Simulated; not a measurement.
**Molecular dynamics of LiCoO2**

The input (input.yaml):

```yaml
accuracy: low
crystal:
  lattice:
    - [-2.84315, -1.641493, 4.730705]
    - [2.84315, -1.641493, 4.730705]
    - [0.0, 3.282987, 4.730705]
  atoms:
    - { symbol: Li, position: [-0.0250935, -0.01134711, 0.01919986] }
    - { symbol: Co, position: [0.4999014, 0.50297725, 0.49941983], spin: 1.8 }
    - { symbol: O, position: [0.25013484, 0.2261902, 0.2417262] }
    - { symbol: O, position: [0.76533379, 0.75085305, 0.77593866] }
    - { symbol: Li, position: [0.48452102, 0.51461226, 0.02212909] }
    - { symbol: Co, position: [0.00156723, 0.00409294, 0.50182162], spin: 1.8 }
    - { symbol: O, position: [0.75019575, 0.73919143, 0.21650465] }
    - { symbol: O, position: [0.25099508, 0.26258107, 0.75646959] }
    - { symbol: Li, position: [0.49078373, 0.02550579, 0.48781662] }
    - { symbol: Co, position: [0.02566805, 0.50231511, -0.01907762], spin: 1.8 }
    - { symbol: O, position: [0.72880329, 0.22981933, 0.74624031] }
    - { symbol: O, position: [0.23900738, 0.75569042, 0.28705554] }
    - { symbol: Li, position: [-0.0307624, 0.50137315, 0.56239611] }
    - { symbol: Co, position: [0.48799593, -0.00970332, -0.00310048], spin: 1.8 }
    - { symbol: O, position: [0.2531885, 0.74586783, 0.73347766] }
    - { symbol: O, position: [0.7415408, 0.27790227, 0.28000002] }
magnetization:
  spin_polarized: true
basis:
  ecutwfc: 420.0
kpoints:
  mp_grid: { grid: [2, 2, 2] }
hamiltonian:
  xc: pbe
scf:
  occupations: { method: fermi_dirac, width: 0.05 }
  lower_state_search: "off"
  max_iter: 92
md:
  timestep: 1.5
  n_steps: 70
  ensemble: nvt_langevin
  temperature: 650.0
  initial_velocities: maxwell_boltzmann
  seed: 942705
  friction: 0.5
```

Launched with:

```bash
$ dft run input.yaml --threads 1 --pin off --max-ram 3072MiB --backend cpu --events-out ev --progress --plain --runs-dir out
```

It goes on from the last frame of an earlier run, with new velocities.

Output, in part (warnings, step lines):

```
WARN: the starting moments were not kept: the SCF closed with an absolute magnetisation of 5.7e-5 μB, where they sum to 7.2 μB in size (4 sites). That is at most 0.1 of that sum. Measured as dr2_m measures the in/out step, that magnetisation stands 1.0e-9 eV from none, at or under the dr2_threshold …
md step     0: t =     0.00 fs  T =   609.4 K  F+E_penalty+E_count = -25865.95181785 eV  E_kin = 1.260285 eV  (28 SCF iters)
md step     1: t =     1.50 fs  T =   857.2 K  F+E_penalty+E_count = -25865.94091895 eV  E_kin = 1.772866 eV  (14 SCF iters)
md step     2: t =     3.00 fs  T =   592.7 K  F+E_penalty+E_count = -25865.94537457 eV  E_kin = 1.225871 eV  (14 SCF iters)
md step     3: t =     4.50 fs  T =   661.3 K  F+E_penalty+E_count = -25865.97387300 eV  E_kin = 1.367702 eV  (14 SCF iters)
md step     4: t =     6.00 fs  T =   764.2 K  F+E_penalty+E_count = -25865.97940896 eV  E_kin = 1.580386 eV  (15 SCF iters)
md step     5: t =     7.50 fs  T =   620.3 K  F+E_penalty+E_count = -25865.95984480 eV  E_kin = 1.282789 eV  (16 SCF iters)
md step     6: t =     9.00 fs  T =   590.9 K  F+E_penalty+E_count = -25865.93699368 eV  E_kin = 1.222007 eV  (14 SCF iters)
md step     7: t =    10.50 fs  T =   729.5 K  F+E_penalty+E_count = -25865.88196114 eV  E_kin = 1.508635 eV  (14 SCF iters)
[... lines left out ...]
md step    70: t =   105.00 fs  T =   735.1 K  F+E_penalty+E_count = -25865.69099517 eV  E_kin = 1.520232 eV  (13 SCF iters)
```

The steps, from the saved trajectory:

```csv
time (fs),T (K),potential energy less start (eV)
0.0,609,0.000
3.0,593,0.006
6.0,764,-0.028
9.0,591,0.015
12.0,611,0.105
15.0,607,0.137
18.0,548,0.155
21.0,612,0.136
24.0,732,0.109
27.0,667,0.048
30.0,754,0.071
33.0,691,0.140
36.0,641,0.139
39.0,939,0.106
42.0,653,0.005
45.0,833,-0.032
48.0,686,0.054
51.0,715,0.045
54.0,650,0.045
57.0,795,0.047
60.0,633,0.085
63.0,484,0.126
66.0,709,0.051
69.0,652,0.077
72.0,418,0.139
75.0,791,0.114
78.0,687,0.173
81.0,644,0.270
84.0,679,0.389
87.0,704,0.460
90.0,704,0.432
93.0,583,0.230
96.0,527,0.146
99.0,754,0.132
102.0,755,0.141
105.0,735,0.261
```

All steps were run. A run of 0.1 ps of so small a system gives no equilibrium averages. No Hubbard correction was used and the magnetic state wasn't searched. The friction is so strong that the motion is overdamped, so the time scale means little. Limits of this set-up: coarse k mesh, low accuracy level.

Mean squared displacements from the first frame to the last, about the centre of mass: Li 0.04 Å², Co 0.01 Å², O 0.02 Å².

Last frame:

```xyz
16
Lattice="-2.8432 -1.6415 4.7307 2.8432 -1.6415 4.7307 0.0000 3.2830 4.7307" Properties=species:S:1:pos:R:3
Li -0.053 0.001 -0.155
Co -0.023 0.011 7.082
O 0.006 -0.025 3.356
O 0.009 0.093 10.660
Li 0.172 -1.575 4.549
Co 0.030 1.683 2.344
O -0.174 -1.659 8.091
O 0.062 1.570 5.970
Li -1.416 0.688 4.722
Co 1.420 -0.869 2.332
O -1.368 0.883 8.177
O 1.422 -0.649 6.149
Li 1.625 0.888 4.851
Co -1.440 -0.812 2.308
O 1.414 0.802 8.160
O -1.488 -0.795 6.177
```

The run took 12 min on 1 thread of Intel(R) Xeon(R) Platinum 8488C (Sapphire Rapids), on a shared host, peak memory 0.57 GiB.
